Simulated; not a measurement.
# NbC: response to strain

NbC is deformed so: equal xx and yy strain of -2 %. What stress and forces result, by LAPW, PAW and all-electron datasets made for the crystal?

Program: an electronic-structure code. Level of theory: DFT PBEsol, scalar-relativistic. These are calculated values, not measurements.

**1. The system as given**

Symmetry: Fm-3m, No. 225, cubic system. Conventional cell: a = 4.400 Å, b = 4.400 Å, c = 4.400 Å, α = 90.00°, β = 90.00°, γ = 90.00°. Around Nb (site symmetry m-3m) lie 6 C at 2.20 Å. Around C (site symmetry m-3m) lie 6 Nb at 2.20 Å.

As a file:

```cif
data_structure
_symmetry_space_group_name_H-M 'P 1'
_symmetry_Int_Tables_number 1
_cell_length_a 3.1113
_cell_length_b 3.1113
_cell_length_c 3.1113
_cell_angle_alpha 60.000
_cell_angle_beta 60.000
_cell_angle_gamma 60.000
_cell_volume 21.30
loop_
_atom_site_label
_atom_site_type_symbol
_atom_site_fract_x
_atom_site_fract_y
_atom_site_fract_z
_atom_site_occupancy
Nb1 Nb 0.00000 0.00000 0.00000 1
C1 C 0.50000 0.50000 0.50000 1
```

Atoms are numbered in the order of the input: Nb1, C2.

**2. After the deformation**

Space group Fm-3m before, I4/mmm after.

**3. All-electron LAPW**

input.yaml

```yaml
crystal:
  lattice:
    - [0.0, 2.156, 2.2]
    - [2.156, 0.0, 2.2]
    - [2.156, 2.156, 0.0]
  atoms:
    - { symbol: Nb, position: [0.0, 0.0, 0.0] }
    - { symbol: C, position: [0.5, 0.5, 0.5] }
kpoints:
  mp_grid: { grid: [14, 14, 14] }
  band_path:
    path:
      - [0.0, 0.0, 0.0]
      - [0.0, 0.5, 0.5]
      - [0.25, 0.75, 0.5]
      - [0.0, 0.5, 0.0]
      - [0.0, 0.0, 0.0]
      - [0.5, 0.5, 0.0]
      - [0.37005, 0.62995, 0.0]
      - [-0.37005, 0.37005, 0.0]
      - [0.0, 0.0, 0.0]
    npoints: 5
scf:
  occupations: { method: fermi_dirac, width: 0.05 }
hamiltonian:
  xc: pbesol
  pseudopotentials: { kind: all_electron, lapw: { basis_error: 0.001 } }
output:
  forces: true
  stress: true
  eigenvalues: true
```

Launch:

```
> dft run input.yaml --threads 1 --pin off --max-ram 3072MiB --backend cpu --events-out ev --progress --plain --runs-dir out
```

What it wrote, shortened:

```text
LAPW: plane waves up to 9.001 Å⁻¹, error target 1.0e-3 eV per atom; small_component_spin mean_spin; C in spheres of 0.946 Å, 6 of its electrons in bands, Dirac shells []; Nb in spheres of 1.210 Å, 31 of its electrons in bands, Dirac shells []
[...]
Pseudopotentials: kind: all_electron
Pseudopotential: Nb, LAPW, valence charge 31, Koelling and Harmon's equation, gaussian nucleus
Pseudopotential: C, LAPW, valence charge 6, Koelling and Harmon's equation, gaussian nucleus
Functional definition: PBEsol
[...]
Crystal: 2 atoms, lattice volume = 20.453 Å³
Basis set: ecut = 308.64414808431576 eV, 259 PW (Γ), exchange–correlation at level 2
Bands: 23, of which v1, the nominal top of the filled ones, is band 19 counted from 1 (18 counted from 0)
Symmetry: 16 space group operations
Space group: I4/mmm (ITA 139), of the structure as read, at distance tolerance 2.7e-5 Å
k-points: 244 of 2744
[...]
SCF iter   1: F=—  HF=-104926.178278 eV  |F-HF|=—  |Δ(HF+E_count)|=         —  Δρ=1.87e-1  dr2=8.92e0  ethr=2.41e-2  ⟨swp⟩=2.0  Hψ=35904  notcnv=0
[...]
the basis was enlarged: its passes take 155.9 KiB over the memory plan, 1 of 1 planned eigensolver slots
[...]
SCF iter  10: F=-104922.631138 eV  HF=-104922.631138 eV  |F-HF|=9.75e-10  |Δ(HF+E_count)|=   4.04e-8  Δρ=3.47e-6  dr2=2.18e-9  ethr=3.35e-10  ⟨swp⟩=2.5  Hψ=17052  notcnv=0
[...]
NSCF: frozen V_eff on 41 k-points
SCF converged after 10 iterations
Free energy (F): -104922.631138 eV
[...]
E sigma→0 (E₀):  -104922.628648 eV
Entropy (-TS):   -0.004980 eV (-2.490 meV/atom)
Fermi energy:    22.603730 eV
[...]
--- Forces (eV/Å), atoms counted from 1 ---
  atom   1  Nb     0.00000000     0.00000000     0.00000000
  atom   2  C      0.00000000     0.00000000     0.00000000
[...]
--- Stress (GPa, compression-positive) ---
       33.274927       0.000000       0.000000
        0.000000      33.274927      -0.000000
        0.000000      -0.000000      17.455534
  P = ⅓ Tr σ = 28.0018 GPa (280.018 kbar)
--- Band table (eV; the first three rows and the last of 244) ---
  k-point 0: bands = ["-412.5352", "-320.6792", "-320.6706", "-320.6706", "-241.6859", "-170.5402", "-170.5402", "-170.5399", "-170.5343", "-170.5312", "-32.9043", "-8.5728", "-8.5727", "-8.5727", "8.6964", "20.8989", "21.1441", "21.1441", "22.1725", "22.3187", "22.3187", "22.8374", "23.1049"]
[...]
```

Wall time 23 s (1 thread of AMD EPYC 9R45 (Zen 5), shared host); peak memory 0.63 GiB.

This run gives: pressure 28.00 GPa; no gap.

**4. PAW on the default files**

input.yaml

```yaml
crystal:
  lattice:
    - [0.0, 2.156, 2.2]
    - [2.156, 0.0, 2.2]
    - [2.156, 2.156, 0.0]
  atoms:
    - { symbol: Nb, position: [0.0, 0.0, 0.0] }
    - { symbol: C, position: [0.5, 0.5, 0.5] }
kpoints:
  mp_grid: { grid: [14, 14, 14] }
scf:
  occupations: { method: fermi_dirac, width: 0.05 }
hamiltonian:
  xc: pbesol
  pseudopotentials: { kind: paw }
output:
  forces: true
  stress: true
  eigenvalues: true
  efg: { contact_densities: true }
```

Launch:

```
> dft run input.yaml --threads 1 --pin off --max-ram 3072MiB --backend cpu --events-out ev --progress --plain --runs-dir out
```

What it wrote, shortened:

```text
Nb: output.efg is read without spin–orbit coupling, which moves field gradients at and beside such atoms by some per cent and up to a factor of two; PAW files take it under magnetization.noncollinear and magnetization.spin_orbit
[...]
Pseudopotentials: kind: paw
Pseudopotential: Nb, paw, valence charge 13, recommended cutoff 420 eV (normal)
Pseudopotential: C, paw, valence charge 4, recommended cutoff 420 eV (normal)
[... 1 set-up line as earlier in the session ...]
[...]
Crystal: 2 atoms, lattice volume = 20.453 Å³
Basis set: ecut = 420 eV, 403 PW (Γ), exchange–correlation on 48×48×48 points (8 copies of the dense FFT grid, shifted against one another)
Bands: 13, of which v1, the nominal top of the filled ones, is band 9 counted from 1 (8 counted from 0)
[... 2 set-up lines as earlier in the session ...]
k-points: 244 of 2744
[...]
--- Forces (eV/Å), atoms counted from 1 ---
  atom   1  Nb    -0.00000000     0.00000000     0.00000000
  atom   2  C      0.00000000    -0.00000000     0.00000000
[...]
--- Stress (GPa, compression-positive) ---
       33.343327       0.000000       0.000000
        0.000000      33.343327       0.000000
        0.000000       0.000000      17.511433
  P = ⅓ Tr σ = 28.0660 GPa (280.660 kbar)
--- PAW observables at the nuclei: V_zz in 10²¹ V/m², potentials from the cell's mean, atoms counted from 1 ---
  atom   1  Nb V_zz =    +4.070803   η = 0.0000   by run symmetry: allowed
            electrostatic potential = -6146.874517 V   contact ρ = 540035.191793 e/Å³
  atom   2  C  V_zz =    +0.321997   η = 0.0000   by run symmetry: allowed
            electrostatic potential = -428.528899 V   contact ρ = 862.256179 e/Å³
--- Band table (eV; the first three rows and the last of 244) ---
  k-point 0: bands = ["-34.8877", "-10.5610", "-10.5610", "-10.5608", "6.7114", "18.9146", "19.1595", "19.1595", "20.1881", "20.3350", "20.3350", "20.8550", "21.1229"]
[...]
```

It took 2.8 s on 1 thread of AMD EPYC 9R45 (Zen 5), shared host; peak memory 0.46 GiB.

Read from it: pressure 28.07 GPa; no gap; Vzz Nb1 4.07 (η = 0.00), C2 0.32 (η = 0.00) (10²¹ V/m²).

**5. All-electron PAW on datasets made for the crystal**

Edit input.yaml of step 4 so:

```diff
@@ -14,3 +14,3 @@
   xc: pbesol
-  pseudopotentials: { kind: paw }
+  pseudopotentials: { kind: all_electron, datasets: crystal }
 output:
```

Launch:

```
> dft run input.yaml --threads 1 --pin off --max-ram 3072MiB --backend cpu --events-out ev --progress --plain --runs-dir out
```

What it wrote, shortened:

```text
[...]
band count auto-derived: 15 (N_el = 17.0; filled up to band 9; 13 by the electrons, moments and atoms)
Nb: output.efg is read without spin–orbit coupling, which moves field gradients at and beside such atoms by some per cent and up to a factor of two; PAW files take it under magnetization.noncollinear and magnetization.spin_orbit
[...]
[... 1 set-up line as earlier in the session ...]
Pseudopotential: Nb, paw, valence charge 13, recommended cutoff 340 eV (normal), Koelling and Harmon's equation, gaussian nucleus
Pseudopotential: C, paw, valence charge 4, recommended cutoff 340 eV (normal), Koelling and Harmon's equation, gaussian nucleus
[... 1 set-up line as earlier in the session ...]
[...]
Crystal: 2 atoms, lattice volume = 20.453 Å³
Basis set: ecut = 340 eV, 291 PW (Γ), exchange–correlation on 40×40×40 points (8 copies of the dense FFT grid, shifted against one another)
[...]
--- Forces (eV/Å), atoms counted from 1 ---
  atom   1  Nb    -0.00000000     0.00000000    -0.00000000
  atom   2  C      0.00000000    -0.00000000     0.00000000
[...]
--- Stress (GPa, compression-positive) ---
       33.277158       0.000000       0.000000
        0.000000      33.277158       0.000000
        0.000000       0.000000      17.457094
  P = ⅓ Tr σ = 28.0038 GPa (280.038 kbar)
--- PAW observables at the nuclei: V_zz in 10²¹ V/m², potentials from the cell's mean, atoms counted from 1 ---
  atom   1  Nb V_zz =    +4.190325   η = 0.0000   by run symmetry: allowed
            electrostatic potential = -6144.995438 V   contact ρ = 540090.019833 e/Å³
  atom   2  C  V_zz =    +0.323335   η = 0.0000   by run symmetry: allowed
            electrostatic potential = -427.723172 V   contact ρ = 862.403963 e/Å³
--- Band table (eV; the first three rows and the last of 244) ---
  k-point 0: bands = ["-32.9041", "-8.5726", "-8.5726", "-8.5726", "8.6965", "20.8990", "21.1441", "21.1441", "22.1725", "22.3188", "22.3188", "22.8373", "23.1049"]
[...]
```

Wall time 11 s (1 thread of AMD EPYC 9R45 (Zen 5), shared host); peak memory 0.64 GiB.

This run gives: pressure 28.00 GPa; no gap; Vzz Nb1 4.19 (η = 0.00), C2 0.32 (η = 0.00) (10²¹ V/m²).

**6. Side by side**

Stress (GPa, compression positive):

```csv
method,xx,yy,zz,yz,xz,xy
LAPW,33.27,33.27,17.46,0.00,0.00,0.00
PAW,33.34,33.34,17.51,0.00,0.00,0.00
crystal datasets,33.28,33.28,17.46,0.00,0.00,0.00
```

| method | pressure (GPa) | Vzz Nb1 (10²¹ V/m²) | Vzz C2 (10²¹ V/m²) | SCF cycles, all passes |
| --- | --- | --- | --- | --- |
| LAPW | 28.00 | – | – | 10 |
| PAW | 28.07 | 4.07 | 0.32 | 6 |
| crystal datasets | 28.00 | 4.19 | 0.32 | 8 |

**7. Summary of results**

| quantity | value |
| --- | --- |
| pressure | LAPW 28.00, PAW 28.07, crystal datasets 28.00 GPa |
| largest shear or deviatoric stress (LAPW) | 10.55 GPa |

What this shows: The largest part of the stress beyond the pressure is 10.55 GPa in size, in the zz component; the atoms are carried along and not relaxed. No run of the undeformed cell stands beside it, so the pressure holds what the given cell had before the change. PAW: stress within 0.07 GPa of LAPW. Crystal datasets: stress within 0.01 GPa of LAPW.
